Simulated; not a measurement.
# InSe: a test of stability by relaxation, part 3 of 4

This session takes InSe and sets out to break the symmetry and see whether a relaxation comes back.

DFT PBEsol, scalar-relativistic, plane waves, PAW. Earlier steps stand in the parts before.

## 7. The disturbed cell, one point

input.yaml reads:

```yaml
crystal:
  lattice:
    - [4.00823383, 0.0, 0.0]
    - [-2.004116915, 3.4712323211, 0.0]
    - [0.0, 0.0, 16.8669192817]
  atoms:
    - { symbol: In, position: [-0.1549149721, -0.145340658, 0.5627351197] }
    - { symbol: In, position: [0.1060177794, 0.160656016, 0.4822457645] }
    - { symbol: In, position: [0.2211314022, 0.5365335394, 0.9092558506] }
    - { symbol: In, position: [0.3169001695, 0.6855588001, 0.0940056307] }
    - { symbol: Se, position: [0.6603907043, 0.1940588208, 0.837889563] }
    - { symbol: Se, position: [0.8606032172, 0.6082058818, 0.1543974394] }
    - { symbol: Se, position: [0.2841986677, 0.5982091136, 0.6184910546] }
    - { symbol: Se, position: [0.3723396985, 0.6954518196, 0.3409795776] }
basis:
  ecutwfc: 420
kpoints:
  mp_grid: { grid: [6, 6, 2] }
hamiltonian:
  xc: pbesol
scf:
  occupations: { method: gaussian, width: 0.03 }
output:
  forces: true
  stress: true
  eigenvalues: true
  write_density: true
  write_potential: true
  elf: true
  volumetric_format: npy
```

Launch:

```console
$ dft run input.yaml --threads 2 --pin off --max-ram 5120MiB --backend cpu --events-out ev --progress --plain --runs-dir out
```

Log:

```text
Warning: RAYON_NUM_THREADS=2 ignored (pool sized by the plan → 2); use --threads N
Engine: dft, x86_64-unknown-linux-gnu
Pseudopotentials: kind: paw
Pseudopotential: In, paw, valence charge 13, recommended cutoff 420 eV (normal), In.paw
Pseudopotential: Se, paw, valence charge 16, recommended cutoff 420 eV (normal), Se.paw
Functional definition: PBEsol
  exchange = pbesol_x
  correlation = pbesol_c
Crystal: 8 atoms, lattice volume = 234.678 Å³
Basis set: ecut = 420 eV, 4629 PW (Γ), exchange–correlation on 54×54×240 points (8 copies of the dense FFT grid, shifted against one another)
Bands: 70, of which v1, the nominal top of the filled ones, is band 58 counted from 1 (57 counted from 0)
Symmetry: 1 space group operations
Space group: P1 (ITA 1), of the structure as read, at distance tolerance 6.2e-5 Å
k-points: 40 of 72 (time reversal used)
Non-local potential: In, projectors of the file, l = 0: 2, l = 1: 2, l = 2: 2, l = 3: 2
Non-local potential: Se, projectors of the file, l = 0: 2, l = 1: 2, l = 2: 3, l = 3: 1
PAW form: soft (Blöchl's): semilocal exchange-correlation on the pseudo side does not see the compensation charge
PAW frozen core: In, regenerated for the run's functional, and the local potential with it (the file was generated under x = pbe(κ = 0.804, μ = 0.2195149727645171), c = pbe(β = 0.06672455060314922))
PAW frozen core: Se, regenerated for the run's functional, and the local potential with it (the file was generated under x = pbe(κ = 0.804, μ = 0.2195149727645171), c = pbe(β = 0.06672455060314922))
PAW one-centre angular grid: In, 590 points (default); XC on 64 Gauss nodes
PAW one-centre angular grid: Se, 590 points (default); XC on 64 Gauss nodes
Initial density: superposition of atomic densities (neutral atoms: chi_scale 0, normalization atom), corrected by the library's trained network
Initial wavefunctions: pseudopotential atomic-orbital guess
Functional: x = pbesol(κ = 0.804, μ = 0.12345679012345678), c = pbesol(β = 0.046)
SCF iter   1: F=—  HF=-43782.686487 eV  |F-HF|=—  |Δ(HF+E_count)|=         —  Δρ=8.56e-3  dr2=1.34e0  ethr=1.77e-3  ⟨swp⟩=6.5  Hψ=12074  notcnv=0  defer=44
preconditioner: auto → LDOS  [metal: Δε(μ)=0.013 eV  Ē_g=14.577 eV  σ=0.030 eV  W_gap=0.24  n_scr=66 (ndim 8)  ℏωp=21.1 eV  f_vac=0.123  D(μ)=6.97/eV (n_scr^D=54)  β→1.0]
SCF iter   2: F=—  HF=-43782.673808 eV  |F-HF|=—  |Δ(HF+E_count)|=   1.27e-2  Δρ=7.39e-3  dr2=3.97e-1  ethr=1.16e-3  ⟨swp⟩=3.0  Hψ=4788  notcnv=0  defer=232
SCF iter   3: F=—  HF=-43782.586290 eV  |F-HF|=—  |Δ(HF+E_count)|=   8.75e-2  Δρ=2.25e-3  dr2=4.01e-2  ethr=3.43e-4  ⟨swp⟩=3.0  Hψ=4404  notcnv=0  defer=232
SCF iter   4: F=—  HF=-43782.584387 eV  |F-HF|=—  |Δ(HF+E_count)|=   1.90e-3  Δρ=1.54e-3  dr2=6.14e-2  ethr=3.45e-5  ⟨swp⟩=2.5  Hψ=4443  notcnv=0  defer=231
SCF iter   5: F=—  HF=-43782.579748 eV  |F-HF|=—  |Δ(HF+E_count)|=   4.64e-3  Δρ=6.14e-4  dr2=5.33e-3  ethr=3.45e-5  ⟨swp⟩=1.8  Hψ=3190  notcnv=0  defer=231
SCF iter   6: F=—  HF=-43782.579237 eV  |F-HF|=—  |Δ(HF+E_count)|=   5.11e-4  Δρ=2.92e-4  dr2=1.11e-3  ethr=4.59e-6  ⟨swp⟩=2.0  Hψ=2886  notcnv=0  defer=231
SCF iter   7: F=—  HF=-43782.579194 eV  |F-HF|=—  |Δ(HF+E_count)|=   4.27e-5  Δρ=1.18e-4  dr2=8.27e-5  ethr=9.55e-7  ⟨swp⟩=1.2  Hψ=2578  notcnv=0  defer=231
SCF iter   8: F=—  HF=-43782.579234 eV  |F-HF|=—  |Δ(HF+E_count)|=   3.98e-5  Δρ=4.55e-5  dr2=8.75e-6  ethr=7.13e-8  ⟨swp⟩=2.0  Hψ=3059  notcnv=0  defer=231
SCF iter   9: F=—  HF=-43782.579235 eV  |F-HF|=—  |Δ(HF+E_count)|=   4.25e-7  Δρ=1.92e-5  dr2=1.64e-6  ethr=7.55e-9  ⟨swp⟩=2.0  Hψ=3125  notcnv=0  defer=231
SCF iter  10: F=—  HF=-43782.579235 eV  |F-HF|=—  |Δ(HF+E_count)|=   4.41e-8  Δρ=9.07e-6  dr2=4.86e-7  ethr=1.41e-9  ⟨swp⟩=2.0  Hψ=3901  notcnv=0  defer=231
SCF iter  11: F=-43782.579234 eV  HF=-43782.579235 eV  |F-HF|=6.91e-8  |Δ(HF+E_count)|=   2.58e-8  Δρ=3.57e-6  dr2=9.77e-8  ethr=8.62e-11  ⟨swp⟩=14.3  Hψ=21666  notcnv=0
SCF 1 converged in 11 iterations: F = -43782.579234 eV  dr2 = 9.77e-8
SCF converged after 11 iterations
Free energy (F): -43782.579234 eV
Harris-Foulkes:  -43782.579235 eV  (|F-HF|=6.91e-8)
Internal energy: -43782.578150 eV  (E = F + TS)
E sigma→0 (E₀):  -43782.578692 eV
Entropy (-TS):   -0.001084 eV (-0.136 meV/atom)
Fermi energy:    7.185627 eV
--- Per-component energies (eV) ---
  E_band       = -1920.846090
  E_kinetic    = 1471.428648
  E_local      = -17705.894750  (includes V_loc(G=0)·N_el)
  E_nonlocal   = -888.680270
  E_hartree    = 8168.004527
  E_xc         = -1277.864196
  E_vxc        = -804.173839  (∫ρ·V_xc dr)
  E_paw        = -23802.743255  (= ΣΔE_a)
  E_vpaw       = -329.536457  (= ΣTr[D̂ρ^β])
  E_aug_tail   = -0.002265  (compensation charges beyond the density's cutoff)
  E_ewald      = -9751.804002
  E_core_change = 4.977412  (= ΣΔE_core)
  E_smearing   = -0.001084  (= −TS)
  E_closure    = -0.000000  (closes the sum)
  Σ components = -43782.579234   (vs F -43782.579234, Δ=0.00e0)
--- Forces (eV/Å), atoms counted from 1 ---
  atom   1  In    -5.61622373   -22.72115973    28.98876107
  atom   2  In    10.43453860    25.47903600   -36.44500584
  atom   3  In     2.80405242     1.53018796     2.77281711
  atom   4  In    11.77402791     1.86611646    -9.16291554
  atom   5  Se    -2.67065223    -1.20947081    -2.00832726
  atom   6  Se   -11.90780098    -2.18193005     8.40529290
  atom   7  Se    -4.74893384    -2.29574795     5.26699781
  atom   8  Se    -0.06902718    -0.46707384     2.18250654
  max |Σ_I F_I| component: 1.27e-4 eV/Å
--- Stress (GPa, compression-positive) ---
       26.583011      14.921931     -18.926847
       14.921931      23.332965     -25.112220
      -18.926845     -25.112219      36.688405
  P = ⅓ Tr σ = 28.8681 GPa (288.681 kbar)
--- Band table (eV; the first three rows and the last of 40) ---
  k-point 0: bands = ["-41.5425", "-41.5124", "-41.4745", "-41.4089", "-41.4023", "-40.9171", "-40.8429", "-40.8136", "-40.6756", "-40.6742", "-40.3660", "-40.3428", "-40.3265", "-40.2679", "-40.2662", "-39.9125", "-39.8988", "-39.8820", "-39.8277", "-39.8264", "-13.6159", "-12.3340", "-12.1532", "-10.0041", "-9.8954", "-9.7652", "-8.9740", "-8.5688", "-8.4637", "-8.3377", "-8.2869", "-8.0367", "-7.9964", "-7.9055", "-7.7561", "-7.4169", "-7.4079", "-7.3137", "-7.2767", "-7.2548", "-7.0361", "-6.1480", "-6.0247", "-4.6105", "-1.1914", "1.4778", "2.9874", "3.4919", "4.1244", "4.4177", "4.6045", "5.2878", "5.4162", "5.7174", "6.2652", "6.6864", "7.4549", "7.5131", "7.6459", "8.1544", "8.9015", "8.9604", "10.3304", "11.1421", "11.1923", "11.3765", "11.8620", "12.2243", "12.9691", "13.0445"]
  k-point 1: bands = ["-41.5425", "-41.5124", "-41.4745", "-41.4089", "-41.4023", "-40.9171", "-40.8429", "-40.8136", "-40.6756", "-40.6742", "-40.3660", "-40.3428", "-40.3265", "-40.2679", "-40.2662", "-39.9125", "-39.8988", "-39.8820", "-39.8277", "-39.8264", "-13.6158", "-12.3340", "-12.1532", "-10.0041", "-9.8954", "-9.7652", "-8.9740", "-8.5688", "-8.4637", "-8.3377", "-8.2869", "-8.0367", "-7.9964", "-7.9055", "-7.7561", "-7.4169", "-7.4079", "-7.3137", "-7.2767", "-7.2548", "-7.0361", "-6.1484", "-6.0243", "-4.6107", "-1.1905", "1.4633", "3.0829", "3.4674", "3.9987", "4.3998", "4.6046", "5.2986", "5.5698", "5.7254", "6.2658", "6.5961", "7.3783", "7.5360", "7.6457", "8.2228", "8.9062", "8.9507", "10.3298", "11.1155", "11.2021", "11.4037", "11.8539", "12.1865", "12.9668", "13.0820"]
  k-point 2: bands = ["-41.5425", "-41.5124", "-41.4745", "-41.4089", "-41.4023", "-40.9171", "-40.8429", "-40.8135", "-40.6755", "-40.6743", "-40.3660", "-40.3428", "-40.3265", "-40.2678", "-40.2661", "-39.9125", "-39.8987", "-39.8820", "-39.8276", "-39.8264", "-13.6191", "-12.3137", "-12.1407", "-10.0030", "-9.9896", "-9.7366", "-8.8421", "-8.5837", "-8.4648", "-8.3269", "-8.2377", "-8.0331", "-7.9988", "-7.9370", "-7.7544", "-7.4076", "-7.3102", "-7.2959", "-7.2707", "-7.2583", "-7.0649", "-5.9969", "-5.8044", "-4.4997", "-1.0761", "1.5996", "2.6105", "2.9912", "3.5477", "4.0405", "4.1630", "4.5409", "4.7533", "5.7833", "5.9767", "6.5249", "7.0734", "7.4390", "7.7455", "8.3355", "9.0247", "9.5502", "9.9612", "10.5748", "10.7549", "11.3676", "11.7442", "12.4246", "12.7247", "13.1890"]
  k-point 39: bands = ["-41.5424", "-41.5125", "-41.4746", "-41.4089", "-41.4022", "-40.9174", "-40.8438", "-40.8135", "-40.6753", "-40.6743", "-40.3659", "-40.3428", "-40.3264", "-40.2678", "-40.2660", "-39.9125", "-39.8987", "-39.8820", "-39.8276", "-39.8262", "-13.6212", "-12.3345", "-12.1264", "-9.8664", "-9.8539", "-9.6913", "-8.8006", "-8.5805", "-8.4203", "-8.3968", "-8.3108", "-8.0539", "-8.0106", "-7.9813", "-7.7526", "-7.4193", "-7.3081", "-7.2575", "-7.2227", "-7.1222", "-6.3125", "-5.3317", "-5.1702", "-4.1579", "-1.5153", "-0.0231", "1.3699", "1.8219", "2.7481", "3.5347", "3.8984", "4.1630", "4.5977", "5.1251", "5.3689", "5.4791", "6.1161", "6.4276", "7.0026", "7.9927", "8.4276", "8.8207", "9.4809", "10.0297", "10.6211", "11.0958", "11.9736", "12.8646", "12.9615", "13.5238"]
```

It took 20 s on 2 threads of Intel Xeon 6975P-C (Granite Rapids), shared host; peak memory 0.83 GiB.

Density in a lattice plane of the grid's cell (edges 4.01 and 16.87 Å, at 0.161 of the third edge), which holds In and Se.

Values in e/Å³, 12 rows by 6 columns:
```
 0.17  0.11  0.09  0.16  0.22  0.19
 0.16  0.06  0.25  3.67 32.22  1.37
 0.02  0.01  0.02  0.07  0.11  0.06
 0.06  0.06  0.03  0.02  0.02  0.04
 0.42  0.27  0.09  0.05  0.07  0.21
 4.55  6.87  0.60  0.09  0.08  0.39
 0.23  0.28  0.11  0.05  0.05  0.08
 0.04  0.04  0.04  0.06  0.06  0.05
 0.01  0.01  0.01  0.01  0.02  0.01
 0.04  0.04  0.04  0.08  0.10  0.06
 0.04  0.04  0.05  0.07  0.08  0.05
 0.03  0.03  0.02  0.02  0.02  0.03
```
Columns run along the first of these edges and rows up along the second, over one cell in 6 and 12 even steps from the bottom left corner. Atoms in the plane (fractional): In at (0.11, 0.48), Se at (0.66, 0.84).

ELF in the same plane.

Ten even steps from '0' (0.01) to '9' (0.83):
```
321111
214886
518828
507999
001786
000000
330001
221012
332113
103223
212212
222111
110231
000110
000000
000130
000242
000121
000000
220000
```
Columns run along the first of these edges and rows up along the second, over one cell in 6 and 20 even steps from the bottom left corner. Atoms in the plane (fractional): In at (0.11, 0.48), Se at (0.66, 0.84).

Both are smooth fields of the valence electrons: close to the nuclei they are not physical.

The highest ELF values outside the cores: 0.87 beside Se, off the lines to its neighbours, 1.0 Å from Se; 0.78 on the Se–In line, 0.8 Å from Se; 0.71 between the atoms, 1.7 Å from In.

[end of part 3 of 4]
